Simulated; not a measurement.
# C (P6_3/mmc): band structure in Python

Does C (P6_3/mmc) have a gap, and where are its band edges? Aim: a band structure, for C (P6_3/mmc), run from a script.

A COD entry behind a cell of this session may itself be a prediction, so a difference from it is no test against experiment.

Computed with an electronic-structure code, driven from Python. Level of theory: DFT PBE, plane waves, PAW.

### Step 1. Starting point

It takes space group P6_3/mmc (No. 194, hexagonal). Conventional cell: a = 2.522 Å, b = 2.522 Å, c = 8.237 Å, α = 90.00°, β = 90.00°, γ = 120.00°. C (site symmetry 3m) has 4 C at 1.54 Å as nearest neighbours.

No structure file is read: the coordinates are typed or built in the script.

### Step 2. The script

bands_c.py

```python
from pathlib import Path
import warnings

import dft as az
import matplotlib.pyplot as plt
import numpy as np
from pymatgen.analysis.ewald import EwaldSummation
from pymatgen.core import Structure

warnings.simplefilter("ignore", az.DeckWarning)

lattice = az.Lattice.of(
    (2.5221, 0.0, 0.0),
    (-1.26105, 2.184203, 0.0),
    (0.0, 0.0, 8.2371),
)
sites = [
    ("C", (0.0, 0.0, 0.09375)),
    ("C", (0.0, 0.0, 0.59375)),
    ("C", (0.0, 0.0, 0.40625)),
    ("C", (0.0, 0.0, 0.90625)),
    ("C", (1 / 3, 2 / 3, 0.15625)),
    ("C", (2 / 3, 1 / 3, 0.65625)),
    ("C", (1 / 3, 2 / 3, 0.34375)),
    ("C", (2 / 3, 1 / 3, 0.84375)),
]
system = az.Crystal(lattice=lattice)
for symbol, position in sites:
    system = system.atom(symbol, position)

path = [
    ("G", (0.0, 0.0, 0.0)),
    ("M", (0.5, 0.0, 0.0)),
    ("K", (0.33333, 0.33333, 0.0)),
    ("G", (0.0, 0.0, 0.0)),
    ("A", (0.0, 0.0, 0.5)),
    ("L", (0.5, 0.0, 0.5)),
]
model = (
    system.calculation()
    .kpoints(12, 12, 3)
    .functional("pbe")
    .occupations(az.OccupationsMethod.FERMI_DIRAC, width=100 * az.meV)
    .band_structure([point for _, point in path], intervals=10)
    .scf(extra_bands=6)
    .density()
    .potential()
    .output_files(volumetric_format=["xsf", "npy"])
)
out = model.run(threads=1, backend="cpu")
data = out.report

n_atoms = len(data["lattice"]["sites"])
print("F =", round(data["free_energy_ev"], 4), "eV for", n_atoms, "atoms")
print("E(sigma -> 0) =", round(data["energy_sigma0_ev"], 4), "eV, TS =", round(data["entropy_ts_ev"], 5), "eV")
print("closed by", data["closed_by"], "after", data["n_iterations"], "iterations")

final = Structure(out.lattice.cell_ang, [s.symbol for s in out.lattice.sites], [s.position_frac for s in out.lattice.sites])
ions = final.copy()
ions.add_oxidation_state_by_site([data["n_electrons"] / len(ions)] * len(ions))
print(f"Ewald sum by pymatgen {EwaldSummation(ions).total_energy:.4f} eV, by the run {data['components']['e_ewald']:.4f} eV")

folder = Path(out.write_results("volumes"))
print(sorted(path.name for path in folder.iterdir()))
head = (folder / "rho.xsf").read_text().split("BEGIN_BLOCK")[0]
print(head)

bands = out.band_structure()
fermi = bands.fermi_energy_ev
print(f"zero of the bands: {fermi:.3f} eV, the Fermi level found on the SCF mesh")
reciprocal = 2 * np.pi * np.linalg.inv(out.lattice.cell_ang).T
steps = np.linalg.norm(np.diff(bands.kpoints_frac @ reciprocal, axis=0), axis=1)
distance = np.concatenate([[0], np.cumsum(steps)])
fig, ax = plt.subplots(figsize=(5, 4))
for channel, colour in zip(bands.channels, ("C0", "C3")):
    ax.plot(distance, channel.eigenvalues_ev - fermi, colour, lw=1)
ax.set_xticks(distance[::10], [label for label, _ in path])
ax.set(ylim=(-6, 6), ylabel="E - E_F (eV)", xlim=(0, distance[-1]))
ax.grid(axis="x")
fig.savefig("bands.png", dpi=100)
first = bands.channels[0].eigenvalues_ev - fermi
near = np.argsort(np.abs(first.mean(axis=0)))[:4]
for band in sorted(near):
    print(f"band {band + 1}: {first[:, band].min():.3f} to {first[:, band].max():.3f} eV")
```

### Step 3. Running it

The run is started by

```
$ python bands_c.py
```

Log:

```text
F = -2006.3694 eV for 8 atoms
E(sigma -> 0) = -2006.3694 eV, TS = 0.0 eV
closed by deck_thresholds after 6 iterations
Ewald sum by pymatgen -1390.8103 eV, by the run -1390.8103 eV
['bands.tsv', 'fields.json', 'rho.npy', 'rho.xsf', 'rho_z.tsv', 'v_es.npy', 'v_es.xsf', 'v_tot.npy', 'v_tot.xsf', 'v_z.tsv']
CRYSTAL
PRIMVEC
    2.522100    0.000000    0.000000
   -1.261050    2.184203    0.000000
    0.000000    0.000000    8.237100
PRIMCOORD
    8    1
    6    0.000000    0.000000    0.772228
    6    0.000000    0.000000    4.890778
    6    0.000000    0.000000    3.346322
    6    0.000000    0.000000    7.464872
    6    0.000000    1.456135    1.287047
    6    1.261050    0.728068    5.405597
    6    0.000000    1.456135    2.831503
    6    1.261050    0.728068    6.950053

zero of the bands: 15.579 eV, the Fermi level found on the SCF mesh
band 15: -7.793 to -2.128 eV
band 16: -6.356 to -2.128 eV
band 17: 2.297 to 4.157 eV
band 18: 2.681 to 5.680 eV
```

Run time: 4.5 s. Hardware: 1 thread of Arm Neoverse V2, shared host; peak memory 0.42 GiB.

### Step 4. What the engine kept of the run

From the engine's report, whether the script printed it or not:

```
                                                                  item        value
                                                     SCF cycles in all            6
                                                       k-points solved           38
                                                           plane waves          909
                                                                 bands           22
                                                     valence electrons           32
                                                      free energy (eV)  -2006.36939
                                                      Fermi level (eV)       15.579
lowest empty less highest filled level on the mesh, by band count (eV)        4.422
```

### Step 5. The bands that the run computed

The run's results hold a band table, bands.tsv.

From bands.tsv, the levels nearest the gap at the path's corners, in eV from the valence-band top:

```tsv
point	band 13	band 14	band 15	band 16	band 17	band 18	band 19	band 20
Γ	-1.74	-0.22	0.00	0.00	5.19	5.19	5.71	7.01
M	-5.01	-4.55	-3.71	-2.93	4.47	5.61	5.87	6.02
K	-7.14	-5.66	-5.66	-4.03	6.28	6.28	7.90	8.45
Γ	-1.74	-0.22	0.00	0.00	5.19	5.19	5.71	7.01
A	-0.68	-0.68	-0.68	-0.68	5.98	5.98	5.98	5.98
L	-4.72	-4.72	-3.66	-3.66	4.83	4.83	7.11	7.11
```

Highest filled and lowest empty level along the path:

```
distance (1/Å)  highest filled (eV)  lowest empty (eV)
          0.00                 0.00               5.19
          0.58                -1.25               5.09
          1.15                -2.72               4.42
          1.60                -3.29               5.05
          1.94                -4.16               6.10
          2.27                -4.03               6.28
          2.93                -3.21               5.67
          3.60                -0.59               5.61
          4.01                -0.03               5.23
          4.16                -0.28               5.51
          4.31                -0.68               5.98
          4.89                -1.95               5.25
          5.46                -3.45               4.81
```

### Step 6. Fields in real space

Density in a lattice plane of the grid's cell (edges 2.52 and 8.24 Å, at 0.000 of the third edge), which holds C. It is the smooth density of the valence electrons, not physical close to the nuclei.

Ten even steps from ' ' (0.15 e/Å³) to '@' (1.91 e/Å³):
```
@@##--..  ..--##
@@@@**--::--**@@
****==------==**
........::......
      ......    
........::......
****==------==**
@@@@**--::--**@@
@@##--..  ..--##
%%++::      ::++
@@##--..  ..--##
@@@@**--::--**@@
****==------==**
........::......
      ......    
........::......
****==------==**
@@@@**--::--**@@
@@##--..  ..--##
%%++::      ::++
```
Columns run along the first of these edges and rows up along the second, over one cell in 8 and 20 even steps from the bottom left corner. Atoms in the plane (fractional): C at (0.00, 0.09), C at (0.00, 0.59), C at (0.00, 0.41), C at (0.00, 0.91).

### Step 7. The same input on the command line

The engine's input of that run, saved to a file, gives the whole log.

input.yaml

```yaml
crystal:
  lattice:
    - [2.5221, 0.0, 0.0]
    - [-1.26105, 2.184203, 0.0]
    - [0.0, 0.0, 8.2371]
  atoms:
    - { symbol: C, position: [0.0, 0.0, 0.09375] }
    - { symbol: C, position: [0.0, 0.0, 0.59375] }
    - { symbol: C, position: [0.0, 0.0, 0.40625] }
    - { symbol: C, position: [0.0, 0.0, 0.90625] }
    - { symbol: C, position: [0.3333333333333, 0.6666666666667, 0.15625] }
    - { symbol: C, position: [0.6666666666667, 0.3333333333333, 0.65625] }
    - { symbol: C, position: [0.3333333333333, 0.6666666666667, 0.34375] }
    - { symbol: C, position: [0.6666666666667, 0.3333333333333, 0.84375] }
kpoints:
  mp_grid: { grid: [12, 12, 3] }
  band_path:
    path:
      - [0.0, 0.0, 0.0]
      - [0.5, 0.0, 0.0]
      - [0.33333, 0.33333, 0.0]
      - [0.0, 0.0, 0.0]
      - [0.0, 0.0, 0.5]
      - [0.5, 0.0, 0.5]
    npoints: 10
hamiltonian:
  xc: pbe
scf:
  n_extra_bands: 6
  occupations: { method: fermi_dirac, width: 0.1 }
output:
  write_density: true
  write_potential: true
  volumetric_format: [xsf, npy]
```

The run is started by

```
$ dft run input.yaml --threads 1 --pin off --max-ram 3072MiB --backend cpu --events-out ev --progress --plain --runs-dir out
```

Log (excerpt; [...] marks lines left out):

```text
Warning: RAYON_NUM_THREADS=1 ignored (pool sized by the plan → 1); use --threads N
scf.n_extra_bands = 6 over 16 filled bands (N_el = 32.0): the run solves 22 bands
[...]
Pseudopotentials: kind: paw
Pseudopotential: C, paw, valence charge 4, recommended cutoff 420 eV (normal), C.paw
Functional definition: PBE
[...]
Crystal: 8 atoms, lattice volume = 45.376 Å³
Basis set: ecut = 420 eV, 909 PW (Γ)
Bands: 22, of which v1, the nominal top of the filled ones, is band 16 counted from 1 (15 counted from 0)
Symmetry: 24 space group operations
Space group: P63/mmc (ITA 194), of the structure as read, at distance tolerance 3.6e-5 Å
k-points: 38 of 432
[...]
SCF iter   1: F=—  HF=-2006.369795 eV  |F-HF|=—  |Δ(HF+E_count)|=         —  Δρ=3.14e-3  dr2=2.75e-3  ethr=1.77e-3  ⟨swp⟩=5.7  Hψ=4194  notcnv=0
[...]
SCF iter   6: F=-2006.369389 eV  HF=-2006.369389 eV  |F-HF|=8.15e-10  |Δ(HF+E_count)|=   2.53e-8  Δρ=1.57e-6  dr2=4.31e-10  ethr=6.34e-11  ⟨swp⟩=4.8  Hψ=2947  notcnv=0
[...]
NSCF: frozen V_eff on 51 k-points
SCF converged after 6 iterations
Free energy (F): -2006.369389 eV
[...]
E sigma→0 (E₀):  -2006.369389 eV
Fermi energy:    15.579155 eV
[...]
--- Band table (eV; the first three rows and the last of 38) ---
  k-point 0: bands = ["-8.1761", "-6.4825", "-6.4323", "-2.3641", "-0.0824", "6.7124", "6.7891", "10.4117", "10.4117", "11.4853", "11.4853", "11.7090", "11.7090", "13.2286", "13.4514", "13.4514", "18.6411", "18.6411", "19.1664", "20.4581", "20.4581", "20.8156"]
[...]
```

It took 3.3 s on 1 thread of Arm Neoverse V2, shared host; peak memory 0.27 GiB.

Script and command line differ by 0.000 meV in the energy.

### Step 8. What came out

```
                       quantity                              value
                    free energy  -2006.3694 eV (-250.7962 eV/atom)
                gap on the path                  4.42 eV, indirect
valence top / conduction bottom             at Γ / between Γ and M
```

In words: The path gives a gap of 4.42 eV, indirect (valence top at Γ, conduction bottom between Γ and M); points off the path could narrow it. Gaps at this rung are as a rule too small against experiment. The computed bands are complete only to about 4.9 eV above the Fermi level. An opening on this mesh may only mean that it misses a point where bands touch. The fields are valence quantities on the plane-wave grid; their values near the nuclei depend on the potentials. Levels are Kohn-Sham eigenvalues on this mesh.
